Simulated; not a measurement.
Program: an electronic-structure code.

input.yaml

```yaml
crystal:
  lattice:
    - [-2.536, -4.392481, 0.0]
    - [3.804, -2.19624, 0.0]
    - [0.0, 0.0, 4.199]
  atoms:
    - { symbol: B, position: [0.50681471, 0.67075784, 0.01082314] }
    - { symbol: B, position: [0.50071831, 0.28911613, 0.53812937] }
    - { symbol: "N", position: [0.51759191, 0.67511454, 0.37879603] }
    - { symbol: "N", position: [0.50161275, 0.33719057, 0.9051444] }
    - { symbol: B, position: [0.25269455, 0.16345925, 0.00338283] }
    - { symbol: B, position: [0.26247207, 0.8171549, 0.49669517] }
    - { symbol: "N", position: [0.24264123, 0.14815458, 0.37404982] }
    - { symbol: "N", position: [0.25420802, 0.82961809, 0.86990499] }
    - { symbol: B, position: [0.00564463, 0.66486751, -0.01859016] }
    - { symbol: B, position: [0.0044677, 0.31064264, 0.48258775] }
    - { symbol: O, position: [0.0289957, 0.62935763, 0.34885271] }
    - { symbol: "N", position: [0.00113496, 0.33263481, 0.8614723] }
    - { symbol: B, position: [0.76227057, 0.16761333, 0.00523705] }
    - { symbol: B, position: [0.68609745, 0.9590792, 0.51469664] }
    - { symbol: "N", position: [0.75613823, 0.84692678, 0.87766825] }
basis:
  ecutwfc: 420.0
kpoints:
  mp_grid: { grid: [2, 2, 3] }
hamiltonian:
  xc: pbesol
  pseudopotentials: { kind: paw, paw: { folder: soft_1 } }
scf:
  occupations: { method: fermi_dirac, width: 0.02 }
  lower_state_search: "off"
  max_iter: 59
neb:
  images: 3
  f_tol: 0.05
  max_iterations: 8
  order_check: false
  final_atoms:
    - { symbol: B, position: [0.50681471, 0.67075784, 0.01082314] }
    - { symbol: B, position: [0.50071831, 0.28911613, 0.53812937] }
    - { symbol: "N", position: [0.51759191, 0.67511454, 0.37879603] }
    - { symbol: "N", position: [0.50161275, 0.33719057, 0.9051444] }
    - { symbol: B, position: [0.25269455, 0.16345925, 0.00338283] }
    - { symbol: B, position: [0.26247207, 0.8171549, 0.49669517] }
    - { symbol: "N", position: [0.24264123, 0.14815458, 0.37404982] }
    - { symbol: "N", position: [0.25420802, 0.82961809, 0.86990499] }
    - { symbol: B, position: [0.00564463, 0.66486751, -0.01859016] }
    - { symbol: B, position: [0.0044677, 0.31064264, 0.48258775] }
    - { symbol: O, position: [0.0289957, 0.62935763, 0.34885271] }
    - { symbol: "N", position: [0.00113496, 0.33263481, 0.8614723] }
    - { symbol: B, position: [0.76227057, 0.16761333, 0.00523705] }
    - { symbol: B, position: [0.68609745, 0.9590792, 0.51469664] }
    - { symbol: "N", position: [0.75613823, 0.84692678, 0.87766825] }
```

Launched with:

```bash
$ dft run input.yaml --threads 1 --pin off --max-ram 3072MiB --backend cpu --events-out ev --progress --plain --runs-dir out
```

Problem. Does this input run?

Solution. The input was rejected before any iteration.

```
Error: invalid value for `neb.final_atoms`: is identical to crystal.atoms — the two endpoints must differ for a path to exist
```

The PBEsol path search behind this (15 atoms in its input) lasted 0.02 s of wall time on one thread of Arm Neoverse V2. The host was shared with other jobs. The program was a development build.
